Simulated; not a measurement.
# Ca2As: relaxation and properties, part 3 of 3

Aim: for Ca2As, find the equilibrium cell and compute bands, density of states and charges.

DFT r2SCAN, scalar-relativistic, plane waves, PAW.

### Step 5. Electronic structure at the relaxed geometry

Input file input.yaml:

```yaml
crystal:
  lattice:
    - [-2.27668184, 2.27668184, 7.8933359792]
    - [2.27668184, -2.27668184, 7.8933359792]
    - [2.27668184, 2.27668184, -7.8933359792]
  atoms:
    - { symbol: Ca, position: [0.5, 0.0, 0.5] }
    - { symbol: Ca, position: [0.0, 0.5, 0.5] }
    - { symbol: Ca, position: [0.3210215272, 0.3210215272, 0.0] }
    - { symbol: Ca, position: [0.6789784728, 0.6789784728, 0.0] }
    - { symbol: As, position: [0.1343264178, 0.1343264178, 0.0] }
    - { symbol: As, position: [0.8656735822, 0.8656735822, 0.0] }
basis:
  ecutwfc: 500
kpoints:
  mp_grid: { grid: [12, 12, 12] }
  band_path:
    path:
      - [[0.0, 0.0, 0.0], [0.0, 0.0, 0.5], [0.25, 0.25, 0.25], [0.0, 0.5, 0.0], [0.0, 0.0, 0.0], [0.5, 0.5, -0.5], [0.27079809, 0.72920191, -0.27079809]]
      - [[-0.27079809, 0.27079809, 0.27079809], [0.0, 0.0, 0.0]]
      - [[0.0, 0.0, 0.5], [-0.04159619, 0.04159619, 0.5]]
      - [[0.5, 0.5, -0.04159619], [0.5, 0.5, -0.5]]
    npoints: 14
hamiltonian:
  xc: r2scan
scf:
  occupations: { method: gaussian, width: 0.1 }
  n_extra_bands: 15
output:
  forces: true
  stress: true
  eigenvalues: true
  populations: true
  dos: { projected: true, de: 0.02, nscf_kmesh: { grid: [18, 18, 18] } }
  bader: true
```

The run is started by

```console
$ dft run input.yaml --threads 1 --pin off --max-ram 2560MiB --backend cpu --events-out ev --progress --plain --runs-dir out
```

The program printed:

```text
Warning: RAYON_NUM_THREADS=1 ignored (pool sized by the plan → 1); use --threads N
basis.fft_grid_basis auto: the FFT boxes are laid along the combinations [[1, 0, 1], [0, 1, 1], [0, 0, 1]] of the cell's own vectors, 4.553, 4.553 and 8.525 Å long. The dense box has 36×36×64 points. Along the cell's own vectors, as sized, it would have 64×64×64, 3.16 times as many. Of the 16 symmetry operations that the crystal satisfies within crystal.symmetry.tolerance (time reversal apart; of a slab, those that keep its plane) the dense box along the cell's own vectors carries 16, and the one as laid loses 12 of those. basis.fft_grid_basis: typed keeps the cell's own vectors: state it where this run's energies or levels are differenced outside the engine with another run's, or held beside a run that keeps those vectors.
scf.n_extra_bands = 15 over 35 filled bands (N_el = 70.0): the run solves 50 bands
Engine: dft, x86_64-unknown-linux-gnu
Pseudopotentials: kind: paw
Pseudopotential: Ca, paw, valence charge 10, recommended cutoff 500 eV (meta_gga), Ca.paw
Pseudopotential: As, paw, valence charge 15, recommended cutoff 500 eV (meta_gga), As.paw
Functional definition: r2SCAN
  parameter k0 = 0.174
  parameter k1 = 0.065
  parameter a1 = 4.9479
  exchange = r2scan_x(k0 = k0, k1 = k1, a1 = a1)
  correlation = r2scan_c
Crystal: 6 atoms, lattice volume = 163.653 Å³
Basis set: ecut = 500 eV, 4145 PW (Γ), FFT grids on a1+a3, a2+a3, a3, exchange–correlation on 144×144×256 points (64 copies of the dense FFT grid, shifted against one another)
Bands: 50, of which v1, the nominal top of the filled ones, is band 35 counted from 1 (34 counted from 0)
Symmetry: 16 space group operations
Space group: I4/mmm (ITA 139), of the structure as read, at distance tolerance 5.5e-5 Å
k-points: 163 of 1728
Non-local potential: Ca, projectors of the file, l = 0: 3, l = 1: 2, l = 2: 2
Non-local potential: As, projectors of the file, l = 0: 2, l = 1: 2, l = 2: 3, l = 3: 1
PAW form: soft (Blöchl's): semilocal exchange-correlation on the pseudo side does not see the compensation charge
PAW frozen core: Ca, regenerated for the run's functional (the file was generated under x = pbe(κ = 0.804, μ = 0.2195149727645171), c = pbe(β = 0.06672455060314922))
PAW frozen core: As, regenerated for the run's functional (the file was generated under x = pbe(κ = 0.804, μ = 0.2195149727645171), c = pbe(β = 0.06672455060314922))
PAW one-centre angular grid: Ca, 302 points (default); XC on 160 Gauss nodes
PAW one-centre angular grid: As, 590 points (default); XC on 160 Gauss nodes
Initial density: superposition of atomic densities (neutral atoms: chi_scale 0, normalization atom), corrected by the library's trained network
Initial wavefunctions: pseudopotential atomic-orbital guess
Functional: x = r2scan, c = r2scan; τ floored in thin density (d = 2e-4 eV/Å³)
SCF iter   1: F=—  HF=-17022.403267 eV  |F-HF|=—  |Δ(HF+E_count)|=         —  Δρ=6.21e-3  dr2=1.10e-1  dr2_τ=1.73e-2  ethr=1.77e-3  ⟨swp⟩=10.7  Hψ=42129  notcnv=0  defer=50
preconditioner: auto → Kerker (q_TF=auto, 2.368 Å⁻¹)  [metal: Δε(μ)=0.048 eV  Ē_g=7.393 eV  σ=0.100 eV  W_gap=0.26  n_scr=32 (ndim 8)  ℏωp=12.3 eV  f_vac=0.000  D(μ)=1.19/eV (n_scr^D=2)]
SCF iter   2: F=—  HF=-17022.589551 eV  |F-HF|=—  |Δ(HF+E_count)|=   1.86e-1  Δρ=3.74e-3  dr2=4.44e-2  dr2_τ=3.77e-4  ethr=1.57e-4  ⟨swp⟩=3.0  Hψ=15945  notcnv=0  defer=1466
SCF iter   3: F=—  HF=-17022.580871 eV  |F-HF|=—  |Δ(HF+E_count)|=   8.68e-3  Δρ=1.31e-3  dr2=5.83e-3  dr2_τ=1.26e-4  ethr=6.35e-5  ⟨swp⟩=3.0  Hψ=12711  notcnv=0  defer=1466
SCF iter   4: F=—  HF=-17022.580084 eV  |F-HF|=—  |Δ(HF+E_count)|=   7.87e-4  Δρ=5.60e-4  dr2=4.45e-4  dr2_τ=3.06e-5  ethr=8.32e-6  ⟨swp⟩=2.0  Hψ=11743  notcnv=0  defer=1466
SCF iter   5: F=—  HF=-17022.580205 eV  |F-HF|=—  |Δ(HF+E_count)|=   1.21e-4  Δρ=1.70e-4  dr2=7.78e-5  dr2_τ=1.39e-6  ethr=6.36e-7  ⟨swp⟩=3.0  Hψ=10814  notcnv=0  defer=1466
SCF iter   6: F=—  HF=-17022.580306 eV  |F-HF|=—  |Δ(HF+E_count)|=   1.01e-4  Δρ=3.34e-5  dr2=3.38e-6  dr2_τ=1.12e-7  ethr=1.11e-7  ⟨swp⟩=2.3  Hψ=10351  notcnv=0  defer=1466
SCF iter   7: F=—  HF=-17022.580306 eV  |F-HF|=—  |Δ(HF+E_count)|=   1.17e-7  Δρ=8.42e-6  dr2=2.98e-7  dr2_τ=7.54e-9  ethr=4.83e-9  ⟨swp⟩=2.7  Hψ=11426  notcnv=0  defer=1466
SCF iter   8: F=-17022.580306 eV  HF=-17022.580306 eV  |F-HF|=6.88e-10  |Δ(HF+E_count)|=   2.38e-8  Δρ=2.72e-6  dr2=1.90e-8  dr2_τ=5.14e-10  ethr=1.43e-10  ⟨swp⟩=11.9  Hψ=39207  notcnv=0
SCF 1 converged in 8 iterations: F = -17022.580306 eV  dr2 = 1.90e-8
NSCF: frozen V_eff on 130 k-points
NSCF: frozen V_eff on 480 k-points
```

Run time: 13 min. Hardware: 1 thread of Intel Xeon at 2.50GHz (Skylake/Cascade Lake), shared host.

Time ran out before the run ended; nothing from it is used below.

### Step 6. Outcome

What follows sums up all 3 parts. Changes of volume or cell count from the first structure of part 1.

| quantity | value |
| --- | --- |
| relaxed cell (conventional) | a = 4.553 Å, b = 4.553 Å, c = 15.787 Å, α = 90.00°, β = 90.00°, γ = 90.00° |
| space group (0.01 Å) | I4/mmm (No. 139) |
| volume | 27.28 Å³/atom |
| formation energy (elements from runs with the same settings, not shown) | -1.12 eV/atom |

The relaxed volume is 1.9 % smaller than at the start. The start is a reported cell, which holds thermal expansion that this zero-temperature run lacks.
